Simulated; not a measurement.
# SnH2Cl2 (singlet): relaxing a cheap start

Where does this start of SnH2Cl2 (singlet) end when it is relaxed?

Computed with an electronic-structure code, Gaussian basis. Level: RKS PBE0/def2-TZVP.

## Step 1: The system as given

5 atoms, charge 0, spin multiplicity 1.

Atoms are counted from 1 here; the program's logs count them from 0.

Bond lengths: Sn1–Cl2 2.289 Å, Sn1–Cl3 2.289 Å, Sn1–H4 1.709 Å, Sn1–H5 1.709 Å. Angles: Cl2–Sn1–Cl3 105.2°, Cl2–Sn1–H4 110.3°, Cl2–Sn1–H5 110.3°, Cl3–Sn1–H4 110.3°, Cl3–Sn1–H5 110.3°, H4–Sn1–H5 110.3°.

Coordinates:

```mol
Cl2H2Sn
  3D, bonds by distance, orders not assigned

  5  4  0  0  0  0  0  0  0  0999 V2000
    0.0006   -0.0016   -0.5040 Sn  0  0
    1.2847    1.2901    0.8832 Cl  0  0
   -1.2867   -1.2843    0.8885 Cl  0  0
   -0.9904    0.9861   -1.4845 H   0  0
    0.9938   -0.9957   -1.4758 H   0  0
  1  2  8  0
  1  3  8  0
  1  4  8  0
  1  5  8  0
M  END
```

The start was built by rule and, where that kept it together, relaxed with GFN2-xTB. Sticks and bond lists go by distance. No spin-orbit coupling is included. Elements past krypton take def2 core potentials.

## Step 2: The run

The input, in.yaml:

```yaml
crystal:
  periodic: [false, false, false]
  atoms:
    - {symbol: Sn, position_ang: [0.000586, -0.001634, -0.503995]}
    - {symbol: Cl, position_ang: [1.284676, 1.290063, 0.883184]}
    - {symbol: Cl, position_ang: [-1.286735, -1.284319, 0.888542]}
    - {symbol: H, position_ang: [-0.990374, 0.986141, -1.484497]}
    - {symbol: H, position_ang: [0.993813, -0.995738, -1.475767]}
basis:
  gaussian: {orbitals: def2-TZVP}
hamiltonian: {xc: pbe0}
relax: {f_tol: 0.004, max_steps: 80}
```

Launch:

```console
> dft run in.yaml --threads 1 --pin off --events-out ev --progress --plain --max-ram 2176MiB
```

What it wrote:

```text
Functional definition: PBE0
  name "PBE0"
  cite "Adamo & Barone, J. Chem. Phys. 110, 6158 (1999) doi:10.1063/1.478522"
  cite "Perdew, Burke & Ernzerhof, Phys. Rev. Lett. 77, 3865 (1996) doi:10.1103/PhysRevLett.77.3865"
  parent pbe
  parameter a = 0.25
  parameter kappa = 0.804
  parameter beta = 0.06672455060314922
  exchange = (1 - a)*pbe_x(kappa = kappa, mu = beta*pi^2/3) + a*exact_x
  correlation = pbe_c(beta = beta)
1085 factors; their error is unknown
mean field evaluation 1: about -30903.2053 eV, gradient 1.9e1 eV
mean field evaluation 2: about -30903.0794 eV, gradient 2.2e1 eV
mean field evaluation 4: about -30904.0237 eV, gradient 7.1e-1 eV
mean field evaluation 8: about -30904.1755 eV, gradient 2.0e-1 eV
mean field evaluation 16: about -30904.1756 eV, gradient 9.3e-6 eV
mean field -30904.17555416 eV, -1135.7075040130 hartree, gradient 9.3e-6 eV, S^2 0.000000; 0 other end points of the search recorded, 0 dependent functions left out
the calculation of the forces begins
reference -30904.17558549 eV, -1135.7075051642 hartree; 29, 29 occupied and 107, 107 virtual orbitals, 1085 factors
relax step   1: F+E_penalty+E_count = -30904.17555416 eV  Δ(F+E_penalty+E_count) = +0.000e0 eV  max|allowed force component| = 8.394e-1 eV/Å  Δτ_max = 0.0000 Å  (27 SCF iters, accepted)
these checks for a lower state are left out or cut short: starts, cluster_reference, orbital_swaps, neighbouring_geometries, increment
1085 factors; their error is unknown
mean field -30904.19696461 eV, -1135.7082908322 hartree, gradient 1.6e-5 eV, S^2 0.000000; 0 other end points of the search recorded, 0 dependent functions left out
the calculation of the forces begins
reference -30904.19699616 eV, -1135.7082919918 hartree; 29, 29 occupied and 107, 107 virtual orbitals, 1085 factors
relax step   2: F+E_penalty+E_count = -30904.19696461 eV  Δ(F+E_penalty+E_count) = -2.141e-2 eV  max|allowed force component| = 1.736e-1 eV/Å  Δτ_max = 0.1508 Å  (29 SCF iters, accepted)
these checks for a lower state are left out or cut short: starts, cluster_reference, orbital_swaps, neighbouring_geometries, increment
1085 factors; their error is unknown
mean field evaluation 32: about -30904.2108 eV, gradient 1.7e-5 eV
mean field -30904.21078222 eV, -1135.7087986202 hartree, gradient 1.7e-5 eV, S^2 0.000000; 0 other end points of the search recorded, 0 dependent functions left out
the calculation of the forces begins
reference -30904.21081373 eV, -1135.7087997780 hartree; 29, 29 occupied and 107, 107 virtual orbitals, 1085 factors
relax step   3: F+E_penalty+E_count = -30904.21078222 eV  Δ(F+E_penalty+E_count) = -1.382e-2 eV  max|allowed force component| = 1.054e-1 eV/Å  Δτ_max = 0.0645 Å  (29 SCF iters, accepted)
these checks for a lower state are left out or cut short: starts, cluster_reference, orbital_swaps, neighbouring_geometries, increment
1085 factors; their error is unknown
mean field -30904.21117195 eV, -1135.7088129425 hartree, gradient 1.7e-5 eV, S^2 0.000000; 0 other end points of the search recorded, 0 dependent functions left out
the calculation of the forces begins
reference -30904.21120343 eV, -1135.7088140994 hartree; 29, 29 occupied and 107, 107 virtual orbitals, 1085 factors
relax step   4: F+E_penalty+E_count = -30904.21117195 eV  Δ(F+E_penalty+E_count) = -3.897e-4 eV  max|allowed force component| = 4.321e-3 eV/Å  Δτ_max = 0.0059 Å  (30 SCF iters, accepted)
these checks for a lower state are left out or cut short: starts, cluster_reference, orbital_swaps, neighbouring_geometries, increment
1085 factors; their error is unknown
mean field -30904.21117735 eV, -1135.7088131409 hartree, gradient 5.7e-5 eV, S^2 0.000000; 0 other end points of the search recorded, 0 dependent functions left out
the calculation of the forces begins
reference -30904.21120884 eV, -1135.7088142980 hartree; 29, 29 occupied and 107, 107 virtual orbitals, 1085 factors
relax step   5: F+E_penalty+E_count = -30904.21117735 eV  Δ(F+E_penalty+E_count) = -5.400e-6 eV  max|allowed force component| = 1.730e-3 eV/Å  Δτ_max = 0.0007 Å  (20 SCF iters, accepted)
1085 factors; their error is unknown
mean field evaluation 64: about -30904.2112 eV, gradient 1.0e-5 eV
mean field -30904.21117735 eV, -1135.7088131409 hartree, gradient 5.7e-5 eV, S^2 0.000000; 1 other end points of the search recorded, 0 dependent functions left out
the calculation of the forces begins
reference -30904.21120884 eV, -1135.7088142980 hartree; 29, 29 occupied and 107, 107 virtual orbitals, 1085 factors
Total energy: -30904.21120884 eV, -1135.7088142980 hartree
Atom 0 at     0.000633    -0.001766    -0.544627 Å, force    -0.000000     0.000001     0.000425 eV/Å
Atom 1 at     1.313200     1.318408     0.835140 Å, force    -0.001292    -0.001301    -0.001725 eV/Å
Atom 2 at    -1.315147    -1.312975     0.840616 Å, force     0.001296     0.001290    -0.001730 eV/Å
Atom 3 at    -1.029210     1.025074    -1.416366 Å, force     0.001395    -0.001390     0.001521 eV/Å
Atom 4 at     1.032490    -1.034228    -1.407295 Å, force    -0.001398     0.001400     0.001509 eV/Å
Dipole moment:     0.000630    -0.001758    -0.542298 e Å
```

Run time: 33 s. Hardware: 1 thread of Intel Xeon Platinum 8488C, shared host; peak memory 0.3 GiB.

The steps of the relaxation:

```
step  energy from step 1 (eV)  largest force component (eV/Å)
   1                   0.0000                          0.8394
   2                  -0.0214                          0.1736
   3                  -0.0352                          0.1054
   4                  -0.0356                          0.0043
   5                  -0.0356                          0.0017
```

Bonds that changed most:

```
   bond  before (Å)  after (Å)  change (Å)
Sn1–Cl3       2.289      2.317      +0.028
Sn1–Cl2       2.289      2.317      +0.028
 Sn1–H4       1.709      1.696      -0.013
 Sn1–H5       1.709      1.696      -0.013
```

Mulliken charges at the end point, from the report:

```
atom  value (e)
 Sn1       0.75
 Cl2      -0.36
 Cl3      -0.36
  H4      -0.01
  H5      -0.01
```

At the end: Bond lengths: Sn1–Cl2 2.317 Å, Sn1–Cl3 2.317 Å, Sn1–H4 1.696 Å, Sn1–H5 1.696 Å. Angles: Cl2–Sn1–Cl3 106.7°, Cl2–Sn1–H4 107.8°, Cl2–Sn1–H5 107.8°, Cl3–Sn1–H4 107.8°, Cl3–Sn1–H5 107.8°, H4–Sn1–H5 118.5°.

## Step 3: What came out

| quantity | value |
| --- | --- |
| steps | 5 |
| energy gained | 0.036 eV |
| shift from the start (rms) | 0.070 Å |
| total energy | -30904.2112 eV |
| dipole moment | 2.60 D |

What this shows: The bonds of the start are those of the end. Sn1–Cl3 went from 2.289 to 2.317 Å. No vibrations were run, so this is a stationary point, not a proven minimum, and this spin need not be the ground state's.
